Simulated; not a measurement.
# H on a Ta(111) slab cut from the Fm-3m phase: a line through a two-coordinate scan, part 2 of 2

Aim: follow the energy of H on a Ta(111) slab cut from the Fm-3m phase (3 atoms of substrate and one adsorbate in a 1 × 1 cell) along one coordinate, height of H4 above the plane of Ta3, with the other held at position of H4 along the first surface vector, from above Ta3 = 0.98 Å.

DFT LDA, scalar-relativistic, plane waves, PAW. Earlier steps stand in the parts before.

## (6) Grid point (0.98 Å, 2.17 Å)

input.yaml

```yaml
crystal:
  lattice:
    - [2.9274048678, 0.0, 0.0]
    - [-1.4637024339, 2.5352069827, 0.0]
    - [0.0, 0.0, 21.7804321296]
  atoms:
    - { symbol: Ta, position: [0.6666666667, 0.3333333333, 0.1836510853] }
    - { symbol: Ta, position: [0.3333333333, 0.6666666667, 0.293392529] }
    - { symbol: Ta, position: [0.0, 0.0, 0.4031339726] }
    - { symbol: H, position: [0.3333333333, 0.0, 0.5027646864], spin: 1.0 }
basis:
  ecutwfc: 420
kpoints:
  mp_grid: { grid: [9, 9, 1] }
hamiltonian:
  xc: lda
  pseudopotentials: { kind: paw, paw: { folder: soft_1 } }
scf:
  occupations: { method: gaussian, width: 0.1 }
output:
  forces: true
  eigenvalues: true
  populations: true
magnetization:
  spin_polarized: true
efield:
  axis: 3
  dipole_correction: true
  ramp_width: 0.04
```

Launch:

```
> dft run input.yaml --threads 1 --pin off --max-ram 3072MiB --backend cpu --events-out ev --progress --plain --runs-dir out
```

What it wrote, cut to the lines that bear on the results:

```text
[...]
WARN: the starting moments were not kept: the SCF closed with an absolute magnetisation of 1.2e-5 μB, where they sum to 1 μB in size (1 site). That is at most 0.1 of that sum. Measured as dr2_m measures the in/out step, that magnetisation stands 8.1e-12 eV from none, at or under the [...]
SCF converged after 21 iterations
Magnetization: -0.0000 μB (20.0000 up, 20.0000 down)
Absolute magnetization: 0.0000 μB (∫|ρ↑−ρ↓|, with the PAW one-centre terms)
Spin contamination: 0.0000 ħ² per cell (⟨S²⟩ above its minimum at these occupations)
Per-site moments (μB) at R_I (Å): [(2.6091283618300677e-6, 1.2075545079675), (-2.0512606207114476e-6, 1.207554507451327), (-1.9184469407012448e-6, 0.9814630111147079), (-6.058416707294511e-7, 0.9814630111147079)]
Free energy (F): -29061.688841 eV
[...]
E sigma→0 (E₀):  -29061.673000 eV
Entropy (-TS):   -0.031682 eV (-7.920 meV/atom)
Fermi energy:    2.856644 eV
Dipole field:    D = -0.047493 V/Å  (p = -0.042426 e·Å, saw-weighted, corrected)
Work function:   Φ+ = 5.8776 eV   Φ− = 4.8432 eV
Levels:          The Fermi level and band energies are counted from a zero that moves with the ramp; work functions are not
[...]
--- Forces (eV/Å), atoms counted from 1 ---
  atom   1  Ta    -0.02941557    -0.00722298    -0.18557206
  atom   2  Ta     0.12548966    -0.08238480    -0.20803482
  atom   3  Ta    -0.21645767     0.14704977     2.49737934
  atom   4  H      0.12038342    -0.05744148    -2.10377866
[...]
--- Band table (eV; the first three rows and the last of 82) ---
  k-point 0 ↑: bands = ["-64.9364", "-64.7926", "-64.5733", "-31.7619", "-31.4402", "-30.9042", "-30.8952", "-30.8390", "-30.7734", "-30.7702", "-30.6081", "-30.5986", "-4.8322", "-3.3122", "-2.2191", "-0.3602", "2.1979", "2.7302", "3.1559", "3.1594", "3.1906", "3.4768", "3.4796", [...]
--- Löwdin populations: 4 sites ---
  site symbol       q [e]    m [muB]
     0     Ta     12.9521     0.0000
     1     Ta     12.8630    -0.0000
     2     Ta     12.8157    -0.0000
     3      H      1.1031    -0.0000
  spilling = 0.006656 (of n_electrons = 40.000000)
```

It took 63 s on 1 thread of Arm Neoverse V2, shared host; peak memory 0.48 GiB.

This gives work function 5.88 eV (top face), 4.84 eV (bottom face); dipole along +c -0.042 e·Å per cell.

## (7) The run at (0.98 Å, 2.57 Å)

input.yaml, as its differences from that of step 6:

```diff
@@ -9,3 +9,3 @@
     - { symbol: Ta, position: [0.0, 0.0, 0.4031339726] }
-    - { symbol: H, position: [0.3333333333, 0.0, 0.5027646864], spin: 1.0 }
+    - { symbol: H, position: [0.3333333333, 0.0, 0.5211297949], spin: 1.0 }
 basis:
```

Launch:

```
> dft run input.yaml --threads 1 --pin off --max-ram 3072MiB --backend cpu --events-out ev --progress --plain --runs-dir out
```

What it wrote, cut to the lines that bear on the results:

```text
Warning: <dir> the record states the generating functional pbe (its physics header spells it `PBE`), which answers neither for hamiltonian.xc's functional nor for the lda family's — results may be inconsistent (PPs are generated against a specific XC)
[...]
Warning: RAYON_NUM_THREADS=1 ignored (pool sized by the plan → 1); use --threads N
[...]
Pseudopotentials: kind: paw
Pseudopotential: Ta, paw, valence charge 13, recommended cutoff 420 eV (normal), <dir>
Pseudopotential: H, paw, valence charge 1, recommended cutoff 420 eV (normal), <dir>
Functional definition: SPW92
[...]
Crystal: 4 atoms, lattice volume = 161.645 Å³
Basis set: ecut = 420 eV, 3133 PW (Γ)
Bands: 25, of which v1, the nominal top of the filled ones, is band 20 counted from 1 (19 counted from 0)
Symmetry: 1 space group operations
k-points: 41 of 81 (time reversal used)
[...]
Starting moments: Σ|m| = 1 μB on 1 of 4 sites
[...]
WARN: the starting moments were not kept: the SCF closed with an absolute magnetisation of 4.8e-5 μB, where they sum to 1 μB in size (1 site). That is at most 0.1 of that sum. Measured as dr2_m measures the in/out step, that magnetisation stands 7.0e-10 eV from none, at or under the [...]
Spin contamination: 0.0000 ħ² per cell (⟨S²⟩ above its minimum at these occupations)
Per-site moments (μB) at R_I (Å): [(-3.695939836545857e-6, 1.2075545079675), (6.331370196679183e-7, 1.207554507451327), (-3.897275052816558e-6, 1.1339690875466857), (2.7660773748999286e-5, 1.1339690875466857)]
Free energy (F): -29060.901950 eV
[...]
E sigma→0 (E₀):  -29060.886744 eV
Entropy (-TS):   -0.030412 eV (-7.603 meV/atom)
Fermi energy:    2.803291 eV
Dipole field:    D = -0.052376 V/Å  (p = -0.046788 e·Å, saw-weighted, corrected)
Work function:   Φ+ = 6.0138 eV   Φ− = 4.8730 eV
Levels:          The Fermi level and band energies are counted from a zero that moves with the ramp; work functions are not
[...]
--- Forces (eV/Å), atoms counted from 1 ---
  atom   1  Ta    -0.02438501    -0.00395348    -0.19479107
  atom   2  Ta     0.09792707    -0.06070481    -0.03741531
  atom   3  Ta    -0.12108270     0.10544891     1.97044504
  atom   4  H      0.04754071    -0.04079096    -1.73824848
[...]
--- Band table (eV; the first three rows and the last of 82) ---
[... band rows left out ...]
[...]
--- Löwdin populations: 4 sites ---
  site symbol       q [e]    m [muB]
     0     Ta     12.9546    -0.0000
     1     Ta     12.8562     0.0000
     2     Ta     12.8464    -0.0000
     3      H      1.0798     0.0000
  spilling = 0.006576 (of n_electrons = 40.000000)
```

Run time: 76 s. Hardware: 1 thread of Arm Neoverse V2, shared host; peak memory 0.48 GiB.

This gives work function 6.01 eV (top face), 4.87 eV (bottom face); dipole along +c -0.047 e·Å per cell.

## (8) Grid point (0.98 Å, 3.07 Å)

input.yaml, as its differences from that of step 7:

```diff
@@ -9,3 +9,3 @@
     - { symbol: Ta, position: [0.0, 0.0, 0.4031339726] }
-    - { symbol: H, position: [0.3333333333, 0.0, 0.5211297949], spin: 1.0 }
+    - { symbol: H, position: [0.3333333333, 0.0, 0.5440861806], spin: 1.0 }
 basis:
```

Launch:

```
> dft run input.yaml --threads 1 --pin off --max-ram 3072MiB --backend cpu --events-out ev --progress --plain --runs-dir out
```

What it wrote, cut to the lines that bear on the results:

```text
[...]
SCF converged after 23 iterations
an eigenvalue changed by more than its tolerance at an iteration that met the thresholds in force, so the SCF went on 5 times, its first undamped step at iteration 18: the last check found none over its tolerance
Magnetization: 0.6894 μB (20.3447 up, 19.6553 down)
Absolute magnetization: 0.9173 μB (∫|ρ↑−ρ↓|, with the PAW one-centre terms)
Spin contamination: 0.1829 ħ² per cell (⟨S²⟩ above its minimum at these occupations)
Per-site moments (μB) at R_I (Å): [(0.06481388410162198, 1.2075545079675), (0.028746503166612484, 1.207554507451327), (-0.05066100372813773, 1.207554507451327), (0.5894812446668263, 1.2075545079675)]
Free energy (F): -29060.285947 eV
[...]
E sigma→0 (E₀):  -29060.274882 eV
Entropy (-TS):   -0.022128 eV (-5.532 meV/atom)
Fermi energy:    2.860723 eV
Dipole field:    D = -0.051411 V/Å  (p = -0.045926 e·Å, saw-weighted, corrected)
Work function:   Φ+ = 5.9574 eV   Φ− = 4.8376 eV
Levels:          The Fermi level and band energies are counted from a zero that moves with the ramp; work functions are not
[...]
--- Forces (eV/Å), atoms counted from 1 ---
  atom   1  Ta    -0.00114451    -0.00332495    -0.09485167
  atom   2  Ta     0.01058394    -0.00713711    -0.04753945
  atom   3  Ta    -0.01925302     0.01741557     0.92907483
  atom   4  H      0.00981362    -0.00695352    -0.78669597
[...]
--- Band table (eV; the first three rows and the last of 82) ---
[... band rows left out ...]
[...]
--- Löwdin populations: 4 sites ---
  site symbol       q [e]    m [muB]
     0     Ta     12.9544     0.0999
     1     Ta     12.8411     0.0387
     2     Ta     12.8882    -0.1169
     3      H      1.0596     0.6706
  spilling = 0.006415 (of n_electrons = 40.000000)
```

It took 74 s on 1 thread of Arm Neoverse V2, shared host; peak memory 0.48 GiB.

From the log: work function 5.96 eV (top face), 4.84 eV (bottom face); dipole along +c -0.046 e·Å per cell.

## (9) Point (0.98 Å, 3.77 Å)

input.yaml, as its differences from that of step 8:

```diff
@@ -9,3 +9,3 @@
     - { symbol: Ta, position: [0.0, 0.0, 0.4031339726] }
-    - { symbol: H, position: [0.3333333333, 0.0, 0.5440861806], spin: 1.0 }
+    - { symbol: H, position: [0.3333333333, 0.0, 0.5762251206], spin: 1.0 }
 basis:
```

Launch:

```
> dft run input.yaml --threads 1 --pin off --max-ram 3072MiB --backend cpu --events-out ev --progress --plain --runs-dir out
```

What it wrote, cut to the lines that bear on the results:

```text
Warning: <dir> the record states the generating functional pbe (its physics header spells it `PBE`), which answers neither for hamiltonian.xc's functional nor for the lda family's — results may be inconsistent (PPs are generated against a specific XC)
[...]
Warning: RAYON_NUM_THREADS=1 ignored (pool sized by the plan → 1); use --threads N
[...]
Pseudopotentials: kind: paw
Pseudopotential: Ta, paw, valence charge 13, recommended cutoff 420 eV (normal), <dir>
Pseudopotential: H, paw, valence charge 1, recommended cutoff 420 eV (normal), <dir>
Functional definition: SPW92
[...]
Crystal: 4 atoms, lattice volume = 161.645 Å³
Basis set: ecut = 420 eV, 3133 PW (Γ)
Bands: 25, of which v1, the nominal top of the filled ones, is band 20 counted from 1 (19 counted from 0)
Symmetry: 1 space group operations
k-points: 41 of 81 (time reversal used)
[...]
Starting moments: Σ|m| = 1 μB on 1 of 4 sites
[...]
Per-site moments (μB) at R_I (Å): [(0.0324034227816401, 1.2075545079675), (0.011826192541075994, 1.207554507451327), (-0.020720258831897074, 1.207554507451327), (0.7817722407353331, 1.2075545079675)]
Free energy (F): -29059.959990 eV
[...]
E sigma→0 (E₀):  -29059.951085 eV
Entropy (-TS):   -0.017809 eV (-4.452 meV/atom)
Fermi energy:    2.800674 eV
Dipole field:    D = -0.055601 V/Å  (p = -0.049668 e·Å, saw-weighted, corrected)
Work function:   Φ+ = 6.1055 eV   Φ− = 4.8945 eV
Levels:          The Fermi level and band energies are counted from a zero that moves with the ramp; work functions are not
[...]
--- Forces (eV/Å), atoms counted from 1 ---
  atom   1  Ta     0.00017888    -0.00024332    -0.04502613
  atom   2  Ta     0.00021101    -0.00022964    -0.02352362
  atom   3  Ta     0.00027396     0.00090122     0.30857043
  atom   4  H     -0.00066397    -0.00042843    -0.24003212
[...]
--- Band table (eV; the first three rows and the last of 82) ---
[... band rows left out ...]
[...]
--- Löwdin populations: 4 sites ---
  site symbol       q [e]    m [muB]
     0     Ta     12.9525     0.0566
     1     Ta     12.8382     0.0167
     2     Ta     12.9186    -0.0521
     3      H      1.0375     0.8966
  spilling = 0.006331 (of n_electrons = 40.000000)
```

Run time: 54 s. Hardware: 1 thread of Arm Neoverse V2, shared host; peak memory 0.49 GiB.

Read from this run: work function 6.11 eV (top face), 4.89 eV (bottom face); dipole along +c -0.050 e·Å per cell.

## (10) The line in numbers

The summary covers parts 1 to 2.

| height of H4 above the plane of Ta3 (Å) | step | energy (eV) | slope (eV per Å) | magnetic moment (μB per cell) | work function of the top face (eV) | dipole moment (e·Å) |
| --- | --- | --- | --- | --- | --- | --- |
| 1.34 | 3 | 0.00 | −1.68 | 0.00 | 5.15 | −0.015 |
| 1.76 | 4 | 0.08 | 1.46 | 0.00 | 5.64 | −0.034 |
| 2.17 | 6 | 0.86 | 2.10 | 0.00 | 5.88 | −0.042 |
| 2.57 | 7 | 1.65 | 1.74 | 0.00 | 6.01 | −0.047 |
| 3.07 | 8 | 2.26 | 0.79 | 0.69 | 5.96 | −0.046 |
| 3.77 | 9 | 2.59 | 0.24 | 0.92 | 6.11 | −0.050 |

Energies count from the lowest point of the line. Slopes come from the forces (and the stress, where the cell changes), not from differences of energies.

```
                                                                                  run                                                        outcome
step 5, run with xc_grid 4, mp_grid.grid [6, 6, 1], ecutwfc left out (against step 4)  +11.8 meV/atom; the largest force goes from 2.02 to 1.99 eV/Å
```

The lowest point computed is at the end of the line, 1.34 Å, but the slope there points inward, so the minimum lies between it and the next point. The highest point computed, at 3.77 Å, lies 2.59 eV above the lowest. This is one cut through a surface in two coordinates; the map's lowest point lies off it. The host is rigid and the atom is kept to this plane, so wells and barriers of the map are not those of diffusion. The runs treat Ta without spin-orbit coupling.
